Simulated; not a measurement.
# TaAl3: under pressure, part 2 of 4

The task, for TaAl3: put it under pressure.

DFT LDA, scalar-relativistic, plane waves, PAW. The steps go on from the part before.

## (4) Elastic constants at 5 GPa

Input file input.yaml:

```yaml
crystal:
  lattice:
    - [-1.8783628977, 1.8783628977, 4.1746028432]
    - [1.8783628977, -1.8783628977, 4.1746028432]
    - [1.8783628977, 1.8783628977, -4.1746028432]
  atoms:
    - { symbol: Ta, position: [0.5, 0.5, 0.0] }
    - { symbol: Al, position: [0.0, 0.0, 0.0] }
    - { symbol: Al, position: [0.75, 0.25, 0.5] }
    - { symbol: Al, position: [0.25, 0.75, 0.5] }
basis:
  ecutwfc: 420
kpoints:
  mp_grid: { grid: [16, 16, 16] }
hamiltonian:
  xc: lda
scf:
  occupations: { method: fermi_dirac, width: 0.15 }
output:
  forces: true
  stress: true
  eigenvalues: true
elastic:
  mode: relaxed_ion
  amplitude: 0.005
  stencil: two_point
```

Launch:

```sh
> dft run input.yaml --threads 1 --pin off --max-ram 3072MiB --backend cpu --events-out ev --progress --plain --runs-dir out
```

Output:

```text
Warning: RAYON_NUM_THREADS=1 ignored (pool sized by the plan → 1); use --threads N
band count auto-derived: 16 (N_el = 22.0; filled up to band 11; 15 by the electrons, moments and atoms)
Engine: dft, aarch64-unknown-linux-gnu
Pseudopotentials: kind: paw
Pseudopotential: Ta, paw, valence charge 13, recommended cutoff 420 eV (normal), Ta.paw
Pseudopotential: Al, paw, valence charge 3, recommended cutoff 420 eV (normal), Al.paw
Functional definition: SPW92
  exchange = slater_x
  correlation = pw_c
Crystal: 4 atoms, lattice volume = 58.916 Å³
Basis set: ecut = 420 eV, 1177 PW (Γ)
Bands: 16, of which v1, the nominal top of the filled ones, is band 11 counted from 1 (10 counted from 0)
Symmetry: 16 space group operations
Space group: I4/mmm (ITA 139), of the structure as read, at distance tolerance 3.9e-5 Å
k-points: 349 of 4096
Non-local potential: Ta, projectors of the file, l = 0: 3, l = 1: 2, l = 2: 2, l = 3: 1
Non-local potential: Al, projectors of the file, l = 0: 2, l = 1: 2, l = 2: 1
PAW form: soft (Blöchl's): semilocal exchange-correlation on the pseudo side does not see the compensation charge
PAW frozen core: Ta, regenerated for the run's functional, and the local potential with it (the file was generated under x = pbe(κ = 0.804, μ = 0.2195149727645171), c = pbe(β = 0.06672455060314922))
PAW frozen core: Al, regenerated for the run's functional, and the local potential with it (the file was generated under x = pbe(κ = 0.804, μ = 0.2195149727645171), c = pbe(β = 0.06672455060314922))
PAW one-centre angular grid: Ta, 590 points (default); XC on 64 Gauss nodes
PAW one-centre angular grid: Al, 110 points (default); XC on 64 Gauss nodes
Initial density: superposition of atomic densities (neutral atoms: chi_scale 0, normalization atom), corrected by the library's trained network
Initial wavefunctions: pseudopotential atomic-orbital guess
Functional: x = slater, c = lda
SCF iter   1: F=—  HF=-11222.568158 eV  |F-HF|=—  |Δ(HF+E_count)|=         —  Δρ=5.46e-3  dr2=3.04e-2  ethr=1.77e-3  ⟨swp⟩=5.5  Hψ=32414  notcnv=0
preconditioner: auto → Kerker (q_TF=auto, 2.315 Å⁻¹)  [metal: Δε(μ)=0.046 eV  Ē_g=6.845 eV  σ=0.150 eV  W_gap=0.08  n_scr=10 (ndim 8)  ℏωp=18.1 eV  f_vac=0.000  D(μ)=0.62/eV (n_scr^D=0)]
SCF iter   2: F=—  HF=-11222.562448 eV  |F-HF|=—  |Δ(HF+E_count)|=   5.71e-3  Δρ=2.53e-3  dr2=4.20e-3  ethr=1.38e-4  ⟨swp⟩=1.0  Hψ=8406  notcnv=0
SCF iter   3: F=—  HF=-11222.561457 eV  |F-HF|=—  |Δ(HF+E_count)|=   9.91e-4  Δρ=8.06e-4  dr2=3.86e-4  ethr=1.91e-5  ⟨swp⟩=1.7  Hψ=6206  notcnv=0
SCF iter   4: F=—  HF=-11222.561338 eV  |F-HF|=—  |Δ(HF+E_count)|=   1.19e-4  Δρ=1.17e-4  dr2=1.10e-5  ethr=1.76e-6  ⟨swp⟩=2.4  Hψ=7916  notcnv=0
SCF iter   5: F=—  HF=-11222.561334 eV  |F-HF|=—  |Δ(HF+E_count)|=   3.94e-6  Δρ=1.51e-5  dr2=1.20e-7  ethr=5.02e-8  ⟨swp⟩=2.1  Hψ=7705  notcnv=0
SCF iter   6: F=—  HF=-11222.561335 eV  |F-HF|=—  |Δ(HF+E_count)|=   5.87e-7  Δρ=1.64e-6  dr2=1.30e-9  ethr=5.47e-10  ⟨swp⟩=2.3  Hψ=8835  notcnv=0
SCF iter   7: F=—  HF=-11222.561335 eV  |F-HF|=—  |Δ(HF+E_count)|=  1.20e-10  Δρ=2.70e-7  dr2=4.61e-11  ethr=5.89e-12  ⟨swp⟩=2.3  Hψ=8620  notcnv=0
SCF iter   8: F=—  HF=-11222.561335 eV  |F-HF|=—  |Δ(HF+E_count)|=  1.64e-11  Δρ=4.11e-8  dr2=1.39e-12  ethr=2.10e-13 (applied; sched 1.00e-12)  ⟨swp⟩=2.7  Hψ=7901  notcnv=0
SCF iter   9: F=-11222.561335 eV  HF=-11222.561335 eV  |F-HF|=1.82e-12  |Δ(HF+E_count)|=  3.64e-12  Δρ=6.05e-9  dr2=2.45e-14  ethr=1.00e-12  ⟨swp⟩=4.8  Hψ=17958  notcnv=0
SCF 1 converged in 9 iterations: F = -11222.561335 eV  dr2 = 2.45e-14
Crystal: 4 atoms, lattice volume = 58.622 Å³
Basis set: ecut = 420 eV, 1165 PW (Γ)
Symmetry: 8 space group operations
k-points: 621 of 4096
Initial density: handed on by an earlier stage of this run
Initial wavefunctions: pseudopotential atomic-orbital guess (no wavefunctions were taken with the density)
iter 1 solved again at ethr=6.97e-5 eV; its pass at ethr=3.10e-3 eV (dr2=1.53e-2 eV) is discarded
SCF iter   1: F=—  HF=-11222.556796 eV  |F-HF|=—  |Δ(HF+E_count)|=         —  Δρ=4.99e-3  dr2=1.58e-2  ethr=6.97e-5  ⟨swp⟩=1.0  Hψ=72470  notcnv=0
preconditioner: auto → Kerker (q_TF=auto, 2.317 Å⁻¹)  [metal: Δε(μ)=0.016 eV  Ē_g=6.900 eV  σ=0.150 eV  W_gap=0.03  n_scr=10 (ndim 8)  ℏωp=18.1 eV  f_vac=0.000  D(μ)=0.66/eV (n_scr^D=0)]
SCF iter   2: F=—  HF=-11222.551930 eV  |F-HF|=—  |Δ(HF+E_count)|=   4.87e-3  Δρ=2.22e-3  dr2=2.59e-3  ethr=6.97e-5  ⟨swp⟩=2.7  Hψ=15703  notcnv=0
SCF iter   3: F=—  HF=-11222.550843 eV  |F-HF|=—  |Δ(HF+E_count)|=   1.09e-3  Δρ=4.70e-4  dr2=1.89e-4  ethr=1.18e-5  ⟨swp⟩=2.6  Hψ=16768  notcnv=0
SCF iter   4: F=—  HF=-11222.550766 eV  |F-HF|=—  |Δ(HF+E_count)|=   7.70e-5  Δρ=7.07e-5  dr2=4.12e-6  ethr=8.59e-7  ⟨swp⟩=3.0  Hψ=17796  notcnv=0
SCF iter   5: F=—  HF=-11222.550763 eV  |F-HF|=—  |Δ(HF+E_count)|=   2.93e-6  Δρ=8.26e-6  dr2=3.40e-8  ethr=1.87e-8  ⟨swp⟩=2.0  Hψ=13659  notcnv=0
SCF iter   6: F=—  HF=-11222.550763 eV  |F-HF|=—  |Δ(HF+E_count)|=   3.21e-7  Δρ=1.32e-6  dr2=6.18e-10  ethr=1.55e-10  ⟨swp⟩=2.2  Hψ=14598  notcnv=0
SCF iter   7: F=—  HF=-11222.550763 eV  |F-HF|=—  |Δ(HF+E_count)|=  7.64e-11  Δρ=1.13e-7  dr2=5.85e-12  ethr=2.81e-12  ⟨swp⟩=1.5  Hψ=11435  notcnv=0
SCF iter   8: F=—  HF=-11222.550763 eV  |F-HF|=—  |Δ(HF+E_count)|=  3.64e-12  Δρ=1.56e-8  dr2=1.05e-13  ethr=2.66e-14 (applied; sched 1.00e-12)  ⟨swp⟩=2.1  Hψ=15375  notcnv=0
SCF iter   9: F=-11222.550763 eV  HF=-11222.550763 eV  |F-HF|=1.82e-12  |Δ(HF+E_count)|=  3.64e-12  Δρ=2.00e-9  dr2=3.26e-15  ethr=1.00e-12  ⟨swp⟩=4.0  Hψ=29665  notcnv=0
SCF 2 converged in 9 iterations: F = -11222.550763 eV  dr2 = 3.26e-15
relax step   1: F+E_penalty+E_count = -11222.55076348 eV  Δ(F+E_penalty+E_count) = +0.000e0 eV  max|allowed force component| = 3.295e-3 eV/Å  Δτ_max = 0.0000 Å  (9 SCF iters, accepted)
Initial wavefunctions: those handed on with the density
iter 1 solved again at ethr=8.68e-10 eV; its pass at ethr=3.10e-3 eV (dr2=1.91e-7 eV) is discarded
SCF iter   1: F=—  HF=-11222.550765 eV  |F-HF|=—  |Δ(HF+E_count)|=         —  Δρ=1.68e-5  dr2=2.00e-7  ethr=8.68e-10  ⟨swp⟩=2.0  Hψ=54917  notcnv=0
preconditioner: auto → Kerker (q_TF=auto, 2.317 Å⁻¹)  [metal: Δε(μ)=0.014 eV  Ē_g=6.889 eV  σ=0.150 eV  W_gap=0.02  n_scr=10 (ndim 8)  ℏωp=18.1 eV  f_vac=0.000  D(μ)=0.64/eV (n_scr^D=0)]
SCF iter   2: F=—  HF=-11222.550765 eV  |F-HF|=—  |Δ(HF+E_count)|=   4.30e-8  Δρ=9.96e-6  dr2=7.82e-8  ethr=8.68e-10  ⟨swp⟩=1.0  Hψ=9936  notcnv=0
SCF iter   3: F=—  HF=-11222.550765 eV  |F-HF|=—  |Δ(HF+E_count)|=   2.77e-8  Δρ=9.50e-7  dr2=5.09e-10  ethr=3.55e-10  ⟨swp⟩=2.2  Hψ=13843  notcnv=0
SCF iter   4: F=—  HF=-11222.550765 eV  |F-HF|=—  |Δ(HF+E_count)|=  1.22e-10  Δρ=1.48e-7  dr2=1.86e-11  ethr=2.31e-12  ⟨swp⟩=2.3  Hψ=16170  notcnv=0
SCF iter   5: F=—  HF=-11222.550765 eV  |F-HF|=—  |Δ(HF+E_count)|=  7.28e-12  Δρ=4.36e-8  dr2=1.27e-12  ethr=8.47e-14 (applied; sched 1.00e-12)  ⟨swp⟩=2.5  Hψ=16852  notcnv=0
SCF iter   6: F=-11222.550765 eV  HF=-11222.550765 eV  |F-HF|=0.00e0  |Δ(HF+E_count)|=  1.82e-12  Δρ=1.07e-8  dr2=4.75e-14  ethr=1.00e-12  ⟨swp⟩=4.5  Hψ=31373  notcnv=0
SCF 3 converged in 6 iterations: F = -11222.550765 eV  dr2 = 4.75e-14
relax step   2: F+E_penalty+E_count = -11222.55076463 eV  Δ(F+E_penalty+E_count) = -1.154e-6 eV  max|allowed force component| = 4.139e-4 eV/Å  Δτ_max = 0.0004 Å  (6 SCF iters, accepted)
SCF iter   1: F=—  HF=-11222.550765 eV  |F-HF|=—  |Δ(HF+E_count)|=         —  Δρ=1.88e-6  dr2=2.49e-9  ethr=1.13e-10  ⟨swp⟩=6.6  Hψ=57716  notcnv=0
SCF iter   2: F=—  HF=-11222.550765 eV  |F-HF|=—  |Δ(HF+E_count)|=  5.38e-10  Δρ=1.11e-6  dr2=9.70e-10  ethr=1.13e-11  ⟨swp⟩=1.0  Hψ=14904  notcnv=0
SCF iter   3: F=—  HF=-11222.550765 eV  |F-HF|=—  |Δ(HF+E_count)|=  3.40e-10  Δρ=1.07e-7  dr2=6.86e-12  ethr=4.41e-12  ⟨swp⟩=2.2  Hψ=13823  notcnv=0
SCF iter   4: F=—  HF=-11222.550765 eV  |F-HF|=—  |Δ(HF+E_count)|=  5.46e-12  Δρ=1.69e-8  dr2=2.25e-13  ethr=3.12e-14 (applied; sched 1.00e-12)  ⟨swp⟩=2.2  Hψ=15213  notcnv=0
SCF iter   5: F=-11222.550765 eV  HF=-11222.550765 eV  |F-HF|=1.82e-12  |Δ(HF+E_count)|=  1.82e-12  Δρ=5.01e-9  dr2=1.59e-14  ethr=1.00e-12  ⟨swp⟩=4.0  Hψ=30791  notcnv=0
SCF 4 converged in 5 iterations: F = -11222.550765 eV  dr2 = 1.59e-14
relax step   3: F+E_penalty+E_count = -11222.55076465 eV  Δ(F+E_penalty+E_count) = -1.850e-8 eV  max|allowed force component| = 2.893e-8 eV/Å  Δτ_max = 0.0000 Å  (5 SCF iters, accepted)
[... 17 lines left out ...]
relax step   1: F+E_penalty+E_count = -11222.56917357 eV  Δ(F+E_penalty+E_count) = +0.000e0 eV  max|allowed force component| = 3.422e-3 eV/Å  Δτ_max = 0.0000 Å  (9 SCF iters, accepted)
[... 9 lines left out ...]
relax step   2: F+E_penalty+E_count = -11222.56917485 eV  Δ(F+E_penalty+E_count) = -1.282e-6 eV  max|allowed force component| = 4.589e-5 eV/Å  Δτ_max = 0.0004 Å  (6 SCF iters, accepted)
[... 39 lines left out ...]
relax step   1: F+E_penalty+E_count = -11222.56073993 eV  Δ(F+E_penalty+E_count) = +0.000e0 eV  max|allowed force component| = 8.919e-3 eV/Å  Δτ_max = 0.0000 Å  (8 SCF iters, accepted)
[... 10 lines left out ...]
relax step   2: F+E_penalty+E_count = -11222.56074541 eV  Δ(F+E_penalty+E_count) = -5.473e-6 eV  max|allowed force component| = 3.409e-4 eV/Å  Δτ_max = 0.0006 Å  (7 SCF iters, accepted)
SCF iter   1: F=—  HF=-11222.560745 eV  |F-HF|=—  |Δ(HF+E_count)|=         —  Δρ=1.44e-6  dr2=2.67e-9  ethr=1.25e-10  ⟨swp⟩=5.6  Hψ=91218  notcnv=0
SCF iter   2: F=—  HF=-11222.560745 eV  |F-HF|=—  |Δ(HF+E_count)|=  6.00e-10  Δρ=8.89e-7  dr2=1.05e-9  ethr=1.22e-11  ⟨swp⟩=1.0  Hψ=26352  notcnv=0
SCF iter   3: F=—  HF=-11222.560745 eV  |F-HF|=—  |Δ(HF+E_count)|=  3.86e-10  Δρ=5.49e-8  dr2=1.25e-12  ethr=4.76e-12  ⟨swp⟩=2.0  Hψ=24594  notcnv=0
SCF iter   4: F=—  HF=-11222.560745 eV  |F-HF|=—  |Δ(HF+E_count)|=  1.82e-12  Δρ=1.07e-8  dr2=1.10e-13  ethr=1.00e-12  ⟨swp⟩=4.9  Hψ=60735  notcnv=0
SCF iter   5: F=-11222.560745 eV  HF=-11222.560745 eV  |F-HF|=0.00e0  |Δ(HF+E_count)|=  5.46e-12  Δρ=2.73e-9  dr2=6.15e-15  ethr=1.00e-12  ⟨swp⟩=4.0  Hψ=52794  notcnv=0
SCF 13 converged in 5 iterations: F = -11222.560745 eV  dr2 = 6.15e-15
relax step   3: F+E_penalty+E_count = -11222.56074541 eV  Δ(F+E_penalty+E_count) = -8.116e-9 eV  max|allowed force component| = 4.516e-6 eV/Å  Δτ_max = 0.0000 Å  (5 SCF iters, accepted)
iter 1 solved again at ethr=1.00e-12 eV; its pass at ethr=3.10e-3 eV (dr2=7.43e-15 eV) is discarded
SCF iter   1: F=—  HF=-11222.560745 eV  |F-HF|=—  |Δ(HF+E_count)|=         —  Δρ=2.73e-9  dr2=6.18e-15  ethr=1.00e-12  ⟨swp⟩=1.1  Hψ=91739  notcnv=0
SCF iter   2: F=-11222.560745 eV  HF=-11222.560745 eV  |F-HF|=1.82e-12  |Δ(HF+E_count)|=  7.28e-12  Δρ=1.40e-9  dr2=1.11e-15  ethr=1.00e-12  ⟨swp⟩=4.2  Hψ=57426  notcnv=0
SCF 14 converged in 2 iterations: F = -11222.560745 eV  dr2 = 1.11e-15
iter 1 solved again at ethr=2.11e-5 eV; its pass at ethr=3.10e-3 eV (dr2=4.65e-3 eV) is discarded
SCF iter   1: F=—  HF=-11222.562742 eV  |F-HF|=—  |Δ(HF+E_count)|=         —  Δρ=2.96e-3  dr2=4.63e-3  ethr=2.11e-5  ⟨swp⟩=1.1  Hψ=128030  notcnv=0
SCF iter   2: F=—  HF=-11222.561281 eV  |F-HF|=—  |Δ(HF+E_count)|=   1.46e-3  Δρ=1.50e-3  dr2=1.30e-3  ethr=2.10e-5  ⟨swp⟩=1.0  Hψ=17568  notcnv=0
SCF iter   3: F=—  HF=-11222.560741 eV  |F-HF|=—  |Δ(HF+E_count)|=   5.40e-4  Δρ=9.91e-5  dr2=4.33e-6  ethr=5.91e-6  ⟨swp⟩=2.9  Hψ=29947  notcnv=0
Step cancelled. What follows is not a result of the run: it is the report of the last solve that finished, which converged after 2 SCF iterations.
Free energy (F): -11222.560745 eV
Harris-Foulkes:  -11222.560745 eV  (|F-HF|=1.82e-12)
Internal energy: -11222.509216 eV  (E = F + TS)
E sigma→0 (E₀):  -11222.534981 eV
Entropy (-TS):   -0.051529 eV (-12.882 meV/atom)
Fermi energy:    12.503937 eV
--- Per-component energies (eV) ---
  E_band       = -122.415897
  E_kinetic    = 445.300419
  E_local      = -934.315227  (includes V_loc(G=0)·N_el)
  E_nonlocal   = 55.533194
  E_hartree    = 370.374249
  E_xc         = -339.127862
  E_vxc        = -297.371095  (∫ρ·V_xc dr)
  E_paw        = -9480.697541  (= ΣΔE_a)
  E_vpaw       = -132.311816  (= ΣTr[D̂ρ^β])
  E_aug_tail   = 0.000131  (compensation charges beyond the density's cutoff)
  E_ewald      = -1340.002631
  E_core_change = 0.426052  (= ΣΔE_core)
  E_smearing   = -0.051529  (= −TS)
  E_closure    = 0.000000  (closes the sum)
  Σ components = -11222.560745   (vs F -11222.560745, Δ=0.00e0)
--- Forces (eV/Å), atoms counted from 1 ---
  atom   1  Ta     0.00000000     0.00000000     0.00000000
  atom   2  Al     0.00000000     0.00000000     0.00000000
  atom   3  Al     0.00000000     0.00000009     0.00000452
  atom   4  Al     0.00000000    -0.00000009    -0.00000452
  max |Σ_I F_I| component: 8.47e-22 eV/Å
--- Stress (GPa, compression-positive) ---
        4.998897       0.000000       0.000000
        0.000000       5.006841       0.627103
        0.000000       0.627103       5.007162
  P = ⅓ Tr σ = 5.0043 GPa (50.043 kbar)
End of that report.
Error: SIGTERM received: cancelled by the caller after 3 completed SCF iterations
```

Run time: 8.8 min. Hardware: 1 thread of Arm Neoverse V1, shared host.

Time ran out before the run ended; nothing from it is used below.

[end of part 2 of 4]
